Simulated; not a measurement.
# BClH6Si2: single points with varied inputs

How do the results and run time of BClH6Si2 respond when the settings are drawn wide?

Program: an electronic-structure code, Gaussian basis. Level of theory: the settings change from run to run. These are calculated values, not measurements.

## Step 1: The geometry

The geometry comes from an earlier relaxation with PBE0-D4 in a triple-zeta def2 set; it is a stationary point, not always the lowest conformer.

10 atoms, charge 0, spin multiplicity 1.

Atoms are counted from 1 here; the program's logs count them from 0.

Bond lengths: Si1–B2 2.010 Å, Si1–H5 1.489 Å, Si1–H6 1.488 Å, Si1–H7 1.493 Å, B2–Si3 1.996 Å, B2–H8 1.195 Å, Si3–Cl4 2.064 Å, Si3–H9 1.488 Å, Si3–H10 1.490 Å. Angles: B2–Si1–H5 111.5°, B2–Si1–H6 114.1°, B2–Si1–H7 105.9°, H5–Si1–H6 108.7°, H5–Si1–H7 108.3°, H6–Si1–H7 108.1°, Si1–B2–Si3 120.2°, Si1–B2–H8 118.0°, Si3–B2–H8 121.8°, B2–Si3–Cl4 115.2°, B2–Si3–H9 110.2°, B2–Si3–H10 108.1°, Cl4–Si3–H9 107.3°, Cl4–Si3–H10 107.6°, H9–Si3–H10 108.1°.

## Step 2: SVWN5/cc-pVTZ-DK

This run has finite nuclei.

in.yaml reads:

```yaml
crystal:
  periodic: [false, false, false]
  atoms:
    - {symbol: Si, position_ang: [-1.587774, 0.528372, -0.600581]}
    - {symbol: B, position_ang: [-0.021291, -0.712396, -0.387277]}
    - {symbol: Si, position_ang: [1.515596, -0.198853, 0.777937]}
    - {symbol: Cl, position_ang: [3.129873, -1.484235, 0.723305]}
    - {symbol: H, position_ang: [-2.881124, -0.201485, -0.492226]}
    - {symbol: H, position_ang: [-1.598461, 1.664769, 0.359806]}
    - {symbol: H, position_ang: [-1.479563, 1.088616, -1.980775]}
    - {symbol: H, position_ang: [-0.037030, -1.744465, -0.989818]}
    - {symbol: H, position_ang: [2.012840, 1.153511, 0.407133]}
    - {symbol: H, position_ang: [1.030134, -0.144934, 2.185298]}
basis:
  gaussian: {orbitals: cc-pVTZ-DK, nuclear_model: gaussian}
hamiltonian: {xc: {name: SVWN5}}
output: {forces: true}
```

On the command line:

```sh
> dft run in.yaml --threads 2 --pin off --events-out ev --progress --plain --max-ram 4352MiB
```

Standard output (excerpt; [...] marks lines left out):

```text
Functional definition: SVWN5
  name "SVWN5"
  cite "Dirac, Proc. Camb. Phil. Soc. 26, 376 (1930) doi:10.1017/S0305004100016108"
  cite "Slater, Phys. Rev. 81, 385 (1951) doi:10.1103/PhysRev.81.385"
  cite "Vosko, Wilk & Nusair, Can. J. Phys. 58, 1200 (1980) doi:10.1139/p80-159"
[...]
1389 factors; their error is unknown
[...]
mean field -29011.53402526 eV, -1066.1542107042 hartree, gradient 4.9e-5 eV, S^2 0.000000; 0 other end points of the search recorded, 0 dependent functions left out
[...]
reference -29011.53407005 eV, -1066.1542123502 hartree; 28, 28 occupied and 188, 188 virtual orbitals, 1389 factors
Total energy: -29011.53407005 eV, -1066.1542123502 hartree
Relativity: scalar
Atom 0 at    -1.587774     0.528372    -0.600581 Å, force     0.392958    -0.266888     0.170777 eV/Å
Atom 1 at    -0.021291    -0.712396    -0.387277 Å, force    -0.011288     0.379334     0.192831 eV/Å
Atom 2 at     1.515596    -0.198853     0.777937 Å, force    -0.276787    -0.268710    -0.356511 eV/Å
Atom 3 at     3.129873    -1.484235     0.723305 Å, force     0.058493    -0.029821     0.012361 eV/Å
Atom 4 at    -2.881124    -0.201485    -0.492226 Å, force    -0.161450    -0.087931    -0.016598 eV/Å
Atom 5 at    -1.598461     1.664769     0.359806 Å, force    -0.008007     0.151679     0.098124 eV/Å
Atom 6 at    -1.479563     1.088616    -1.980775 Å, force     0.007287     0.055397    -0.176750 eV/Å
Atom 7 at    -0.037030    -1.744465    -0.989818 Å, force     0.002589    -0.167867    -0.097407 eV/Å
Atom 8 at     2.012840     1.153511     0.407133 Å, force     0.069716     0.209081    -0.035516 eV/Å
Atom 9 at     1.030134    -0.144934     2.185298 Å, force    -0.073512     0.025726     0.208690 eV/Å
Dipole moment:    -0.273968     0.122264    -0.052090 e Å
```

It took 4.3 s on 2 threads of Intel Xeon at 2.70GHz, shared host; peak memory 0.5 GiB.

Largest force 0.525 eV/Å, dipole 1.46 D.

## Step 3: PBE0-DH/cc-pVTZ

Set apart from the defaults: charge -1, multiplicity 2, finite nuclei, a point charge of 2.00 e beside it.

Changes to in.yaml since step 2:

```diff
@@ -14,4 +14,5 @@
 basis:
-  gaussian: {orbitals: cc-pVTZ-DK, nuclear_model: gaussian}
-hamiltonian: {xc: {name: SVWN5}}
-output: {forces: true}
+  gaussian: {orbitals: cc-pVTZ, nuclear_model: gaussian, point_charges: [{charge: 2.00, position_ang: [6.627, 0.397, 0.382]}]}
+total_charge: -1
+magnetization: {spin_polarized: true, initial_magnetization: 1}
+hamiltonian: {xc: {name: PBE0-DH}}
```

The command is unchanged.

Standard output (excerpt; [...] marks lines left out):

```text
Functional definition: PBE0-DH
  name "PBE0-DH"
  cite "Brémond & Adamo, J. Chem. Phys. 135, 024106 (2011) doi:10.1063/1.3604569"
  cite "Perdew, Burke & Ernzerhof, Phys. Rev. Lett. 77, 3865 (1996) doi:10.1103/PhysRevLett.77.3865"
[...]
1239 factors; integrals over basis functions are off by at most 9.7e-4 eV
[...]
mean field -29044.43231482 eV, -1067.3632005463 hartree, gradient 4.4e-6 eV, S^2 0.755955; 0 other end points of the search recorded, 0 dependent functions left out
16 core orbitals not correlated: weight in the atoms' cores, before any rotation towards them, 1.000 or more for the frozen orbitals, at most 0.000 for the correlated occupied ones
reference -29044.43233761 eV, -1067.3632013839 hartree; 13, 12 occupied and 187, 188 virtual orbitals, 1239 factors
second order -19.00693496 eV of doubles, -0.00000000 eV of singles
Total energy: -29046.80820448 eV, -1067.4505128810 hartree
```

Wall time 17 s (2 threads of Intel Xeon at 2.70GHz, shared host); peak memory 0.68 GiB.

⟨S²⟩ 0.756.

## Step 4: B3LYP5/def2-mTZVP

This run has unrestricted orbitals.

Changes to in.yaml since step 3:

```diff
@@ -14,5 +14,5 @@
 basis:
-  gaussian: {orbitals: cc-pVTZ, nuclear_model: gaussian, point_charges: [{charge: 2.00, position_ang: [6.627, 0.397, 0.382]}]}
-total_charge: -1
-magnetization: {spin_polarized: true, initial_magnetization: 1}
-hamiltonian: {xc: {name: PBE0-DH}}
+  gaussian: {orbitals: def2-mTZVP}
+magnetization: {spin_polarized: true, initial_magnetization: 0}
+hamiltonian: {xc: {name: B3LYP5}}
+output: {forces: true}
```

Launched as before.

Standard output (excerpt; [...] marks lines left out):

```text
Functional definition: B3LYP5
  name "B3LYP5"
  cite "Stephens, Devlin, Chabalowski & Frisch, J. Phys. Chem. 98, 11623 (1994) doi:10.1021/j100096a001"
  cite "Becke, Phys. Rev. A 38, 3098 (1988) doi:10.1103/PhysRevA.38.3098"
  cite "Lee, Yang & Parr, Phys. Rev. B 37, 785 (1988) doi:10.1103/PhysRevB.37.785"
  cite "Vosko, Wilk & Nusair, Can. J. Phys. 58, 1200 (1980) doi:10.1139/p80-159"
[...]
942 factors; integrals over basis functions are off by at most 1.2e-3 eV
[...]
mean field -29048.37978208 eV, -1067.5082672924 hartree, gradient 4.6e-5 eV, S^2 0.000000; 0 other end points of the search recorded, 0 dependent functions left out
[...]
reference -29048.38008665 eV, -1067.5082784850 hartree; 28, 28 occupied and 75, 75 virtual orbitals, 942 factors
Total energy: -29048.38008665 eV, -1067.5082784850 hartree
Atom 0 at    -1.587774     0.528372    -0.600581 Å, force    -0.114385     0.049073    -0.054919 eV/Å
Atom 1 at    -0.021291    -0.712396    -0.387277 Å, force    -0.023103    -0.150219    -0.090501 eV/Å
Atom 2 at     1.515596    -0.198853     0.777937 Å, force    -0.287798     0.339634     0.101993 eV/Å
Atom 3 at     3.129873    -1.484235     0.723305 Å, force     0.420831    -0.324382    -0.007842 eV/Å
Atom 4 at    -2.881124    -0.201485    -0.492226 Å, force     0.026598     0.034310    -0.001548 eV/Å
Atom 5 at    -1.598461     1.664769     0.359806 Å, force    -0.011423    -0.028294    -0.032141 eV/Å
Atom 6 at    -1.479563     1.088616    -1.980775 Å, force    -0.022793     0.001165     0.038158 eV/Å
Atom 7 at    -0.037030    -1.744465    -0.989818 Å, force     0.010571     0.108955     0.068808 eV/Å
Atom 8 at     2.012840     1.153511     0.407133 Å, force    -0.021248    -0.041740     0.023789 eV/Å
Atom 9 at     1.030134    -0.144934     2.185298 Å, force     0.022751     0.011498    -0.045796 eV/Å
Dipole moment:    -0.311048     0.125586    -0.058627 e Å
```

Run time: 5.5 s. Hardware: 2 threads of Intel Xeon at 2.70GHz, shared host; peak memory 0.5 GiB.

Largest force 0.531 eV/Å, dipole 1.64 D, ⟨S²⟩ 0.000.

## Step 5: PBE-QIDH/x2c-TZVPPall

Options: a grid of angular degree 11.

Changes to in.yaml since step 4:

```diff
@@ -14,5 +14,4 @@
 basis:
-  gaussian: {orbitals: def2-mTZVP}
-magnetization: {spin_polarized: true, initial_magnetization: 0}
-hamiltonian: {xc: {name: B3LYP5}}
+  gaussian: {orbitals: x2c-TZVPPall, final_grid: {core_spheres: 5, valence_spheres: 4, degree: 11}}
+hamiltonian: {xc: {name: PBE-QIDH}}
 output: {forces: true}
```

Launched as before.

Standard output (excerpt; [...] marks lines left out):

```text
Functional definition: PBE-QIDH
  name "PBE-QIDH"
  cite "Brémond, Sancho-García, Pérez-Jiménez & Adamo, J. Chem. Phys. 141, 031101 (2014) doi:10.1063/1.4890314"
  cite "Perdew, Burke & Ernzerhof, Phys. Rev. Lett. 77, 3865 (1996) doi:10.1103/PhysRevLett.77.3865"
[...]
1390 factors; integrals over basis functions are off by at most 7.5e-4 eV
[...]
mean field -29100.14733124 eV, -1069.4106896349 hartree, gradient 3.8e-6 eV, S^2 0.000000; 0 other end points of the search recorded, 0 dependent functions left out
16 core orbitals not correlated: weight in the atoms' cores, before any rotation towards them, 1.000 or more for the frozen orbitals, at most 0.000 for the correlated occupied ones
reference -29100.14734785 eV, -1069.4106902453 hartree; 12, 12 occupied and 213, 213 virtual orbitals, 1390 factors
second order -16.54789160 eV of doubles, -0.00000000 eV of singles
[...]
Relativity: scalar
Atom 0 at    -1.587774     0.528372    -0.600581 Å, force    -0.180296     0.133176    -0.068284 eV/Å
Atom 1 at    -0.021291    -0.712396    -0.387277 Å, force     0.006180    -0.154498    -0.077332 eV/Å
Atom 2 at     1.515596    -0.198853     0.777937 Å, force     0.143925     0.081976     0.124761 eV/Å
Atom 3 at     3.129873    -1.484235     0.723305 Å, force    -0.144251     0.116223     0.019778 eV/Å
Atom 4 at    -2.881124    -0.201485    -0.492226 Å, force     0.157955     0.082706    -0.006834 eV/Å
Atom 5 at    -1.598461     1.664769     0.359806 Å, force     0.019050    -0.140775    -0.098514 eV/Å
Atom 6 at    -1.479563     1.088616    -1.980775 Å, force    -0.018239    -0.057292     0.163352 eV/Å
Atom 7 at    -0.037030    -1.744465    -0.989818 Å, force     0.004859     0.126683     0.075456 eV/Å
Atom 8 at     2.012840     1.153511     0.407133 Å, force    -0.054066    -0.170118     0.036993 eV/Å
Atom 9 at     1.030134    -0.144934     2.185298 Å, force     0.064882    -0.018082    -0.169375 eV/Å
Dipole moment:    -0.262335     0.086546    -0.056191 e Å
```

It took 24 s on 2 threads of Intel Xeon at 2.70GHz, shared host; peak memory 0.72 GiB.

Largest force 0.234 eV/Å, dipole 1.35 D.

## Step 6: RPA/def2-mTZVP

Changes to in.yaml since step 5:

```diff
@@ -14,4 +14,4 @@
 basis:
-  gaussian: {orbitals: x2c-TZVPPall, final_grid: {core_spheres: 5, valence_spheres: 4, degree: 11}}
-hamiltonian: {xc: {name: PBE-QIDH}}
-output: {forces: true}
+  gaussian: {orbitals: def2-mTZVP}
+hamiltonian: {xc: {name: PBE0}}
+correlation: {method: rpa}
```

The command is unchanged.

Standard output (excerpt; [...] marks lines left out):

```text
Functional definition: PBE0
  name "PBE0"
  cite "Adamo & Barone, J. Chem. Phys. 110, 6158 (1999) doi:10.1063/1.478522"
  cite "Perdew, Burke & Ernzerhof, Phys. Rev. Lett. 77, 3865 (1996) doi:10.1103/PhysRevLett.77.3865"
  parent pbe
[...]
942 factors; integrals over basis functions are off by at most 1.2e-3 eV
[...]
mean field -29040.41534692 eV, -1067.2155796988 hartree, gradient 4.7e-6 eV, S^2 0.000000; 0 other end points of the search recorded, 0 dependent functions left out
16 core orbitals not correlated: weight in the atoms' cores, before any rotation towards them, 1.000 or more for the frozen orbitals, at most 0.000 for the correlated occupied ones
reference -28994.68283883 eV, -1065.5349410252 hartree; 12, 12 occupied and 75, 75 virtual orbitals, 942 factors
Total energy: -29011.52203765 eV, -1066.1537701678 hartree
```

It took 3.9 s on 2 threads of Intel Xeon at 2.70GHz, shared host; peak memory 0.5 GiB.

(Part 1 of 2 ends here.)
